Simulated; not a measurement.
# La2O3 (P-3m1): cell relaxations under several functionals

Wanted for La2O3 (P-3m1): cell relaxations under several functionals.

Computed with an electronic-structure code through its Python package. The levels of theory stand in the script.

### 1 The system

It takes space group P-3m1 (No. 164, trigonal). The conventional cell has a = 3.931 Å, b = 3.931 Å, c = 6.112 Å, α = 90.00°, β = 90.00°, γ = 120.00°. La (site symmetry 3m) has 7 O at 2.36 to 2.72 Å in its first shell of neighbours. Around O (site symmetry 3m) lie 4 La at 2.36 to 2.44 Å. O (site symmetry -3m) is surrounded by 6 La at 2.72 Å.

The script holds or builds the structure itself.

### 2 Script

lattice_la2o3.py

```python
import warnings

import dft as az
import numpy as np

def edges_and_angles(cell):
    cell = np.asarray(cell)
    a, b, c = np.linalg.norm(cell, axis=1)
    cosines = cell[1] @ cell[2] / (b * c), cell[0] @ cell[2] / (a * c), cell[0] @ cell[1] / (a * b)
    return (a, b, c, *np.degrees(np.arccos(cosines)))


def main() -> None:
    warnings.simplefilter("ignore", az.DeckWarning)

    structure = (
        az.Lattice.from_parameters(3.93077788, 3.93077788, 6.11195352, alpha=90, beta=90, gamma=120)
        .space_group(164)
        .atom("La", (2 / 3, 1 / 3, 0.75376432))
        .atom("O", (2 / 3, 1 / 3, 0.35410935))
        .atom("O", (0.0, 0.0, 0.0))
    )

    calc = structure.calculation()
    calc = calc.kpoints(4, 4, 2)
    calc = calc.occupations("fixed")
    calc = calc.eigensolver("davidson", full_accuracy=True)
    calc = calc.relax(cell=True)

    levels = [("pbe", "d3bj"), ("pbe", "d4"), ("pbesol", "none"), ("rpbe", "none")]
    print("level            a       b       c    alpha   beta  gamma  V/atom  steps")
    for name, dispersion in levels:
        seen = []
        run = calc.functional(name, dispersion=dispersion).session().plan()
        res = run.execute(on_event=lambda e: seen.append(e) if e["event"] == "relax_step" else None)
        cell = res.lattice.cell_ang
        label = name if dispersion == "none" else f"{name}+{dispersion}"
        print("{:13s} {:7.4f} {:7.4f} {:7.4f} {:6.2f} {:6.2f} {:6.2f}".format(label, *edges_and_angles(cell)), f"{abs(np.linalg.det(cell)) / len(res.lattice.sites):7.3f} {len(seen):5d}")


if __name__ == "__main__":
    main()
```

### 3 The input behind the calls

The package turns the script's settings into the engine's input (first run):

```yaml
crystal:
  lattice:
    a: 3.93077788
    b: 3.93077788
    c: 6.11195352
    alpha: 90.0
    beta: 90.0
    gamma: 120.0
  space_group: 164
  atoms:
    - { symbol: La, position: [0.6666666666666666, 0.3333333333333333, 0.75376432] }
    - { symbol: O, position: [0.6666666666666666, 0.3333333333333333, 0.35410935] }
    - { symbol: O, position: [0.0, 0.0, 0.0] }
kpoints:
  mp_grid:
    grid: [4, 4, 2]
hamiltonian:
  xc: pbe
  dispersion: d3bj
scf:
  occupations:
    method: fixed
  eigensolver:
    kind: davidson
    full_accuracy: true
relax:
  cell: {}
```

### 4 Running it

Command:

```console
> python lattice_la2o3.py
```

Log:

```text
level            a       b       c    alpha   beta  gamma  V/atom  steps
pbe+d3bj       3.9196  3.9196  6.1139  90.00  90.00 120.00  16.269     8
pbe+d4         3.9172  3.9172  6.1161  90.00  90.00 120.00  16.255     7
pbesol         3.9025  3.9025  6.0574  90.00  90.00 120.00  15.978     7
rpbe           3.9624  3.9624  6.2946  90.00  90.00 120.00  17.117     9
```

Run time: 56 s. Hardware: 1 thread of Intel Xeon 6975P-C (Granite Rapids), shared host; peak memory 0.45 GiB.

### 5 Run by run

The 4 runs, in the order started:

| run | functional | dispersion | energy (eV/atom) | final volume (Å³/atom) | pressure (GPa) | gap on the mesh (eV) | SCF cycles in all | CPU time (s) |
| --- | --- | --- | --- | --- | --- | --- | --- | --- |
| 1 | pbe | d3bj | -2842.6702 | 16.27 | 0.01 | 3.85 | 49 | 12 |
| 2 | pbe | d4 | -2842.6713 | 16.25 | -0.03 | 3.85 | 46 | 13 |
| 3 | pbesol | none | -2802.9439 | 15.98 | 0.00 | 3.79 | 48 | 13 |
| 4 | rpbe | none | -2847.3056 | 17.12 | 0.02 | 3.88 | 62 | 17 |

Totals hang on method, basis and potentials, so only like runs compare.

### 6 The relaxation of run 1, step by step

Step by step:

```
step  E - E(step 1) (eV/cell)  largest force component (eV/Å)  pressure (GPa)  volume (Å³)
   1                   0.0000                          0.0058           -0.73        81.78
   2                   0.0000                          0.1454            1.18        80.50
   3                  -0.0024                          0.0138           -0.02        81.36
   4                  -0.0024                          0.0092            0.01        81.35
   5                  -0.0023                          0.0050           -0.02        81.38
   6                  -0.0014                          0.0050           -0.04        81.38
   7                  -0.0015                          0.0064            0.01        81.34
   8                  -0.0014                          0.0064            0.01        81.34
```

Step 1 is the start. Steps 6, 8 each repeat the geometry before them on a plane-wave basis chosen anew, so the energy can jump there without any move. Step 2 was tried and not accepted.

|  | before | after | change |
| --- | --- | --- | --- |
| a (Å) | 3.931 | 3.920 | -0.3 % |
| b (Å) | 3.931 | 3.920 | -0.3 % |
| c (Å) | 6.112 | 6.114 | 0.0 % |
| volume (Å³/atom) | 16.36 | 16.27 | -0.5 % |
| shortest distance (Å) | 2.363 | 2.358 | -0.2 % |
| space group (0.01 Å) | P-3m1 | P-3m1 | same |

The run keeps the 12 symmetry operations of the start, so it could not have lowered the symmetry.

### 7 The relaxation of run 4, step by step

Relaxation path:

```csv
step,E - E(step 1) (eV/cell),largest force component (eV/Å),pressure (GPa),volume (Å³)
1,0.0000,0.0501,5.05,81.78
2,0.0621,0.5736,-4.66,90.01
3,-0.0461,0.0379,-0.23,85.52
4,-0.0470,0.0416,-0.03,85.38
5,-0.0476,0.0365,0.04,85.36
6,-0.0477,0.0057,-0.01,85.39
7,-0.0582,0.0059,0.21,85.39
8,-0.0579,0.0005,0.01,85.59
9,-0.0584,0.0005,0.02,85.59
```

Step 1 is the start. Steps 7, 9 each repeat the geometry before them on a plane-wave basis chosen anew, so the energy can jump there without any move. Step 2 was tried and not accepted.

|  | before | after | change |
| --- | --- | --- | --- |
| a (Å) | 3.931 | 3.962 | +0.8 % |
| b (Å) | 3.931 | 3.962 | +0.8 % |
| c (Å) | 6.112 | 6.295 | +3.0 % |
| volume (Å³/atom) | 16.36 | 17.12 | +4.6 % |
| shortest distance (Å) | 2.363 | 2.383 | +0.9 % |
| space group (0.01 Å) | P-3m1 | P-3m1 | same |

The run keeps the 12 symmetry operations of the start, so it could not have lowered the symmetry.

### 8 Results

| quantity | value |
| --- | --- |
| runs compared | 4 |
| relaxed volume | 15.98 (pbesol) to 17.12 Å³/atom (rpbe) |
| gap on the mesh | 3.79 (run 3) to 3.88 eV (run 4) |

In words: From smallest to largest: PBEsol (15.98 Å³ an atom, -2.3 % against the start), PBE+D4 (16.25 Å³ an atom, -0.6 % against the start), PBE+D3BJ (16.27 Å³ an atom, -0.5 % against the start) and RPBE (17.12 Å³ an atom, +4.6 % against the start). The spread is 7.1 % in volume. In run 1, the volume shrank by 0.5 % over 4 moves, and the space group stayed P-3m1. In run 4, the volume grew by 4.6 % over 5 moves, and the space group stayed P-3m1. Caveats:
- The k-point mesh is coarse, and energy and stress weren't tested for convergence.
- This cell is a computed structure, which may not be the phase found in nature.
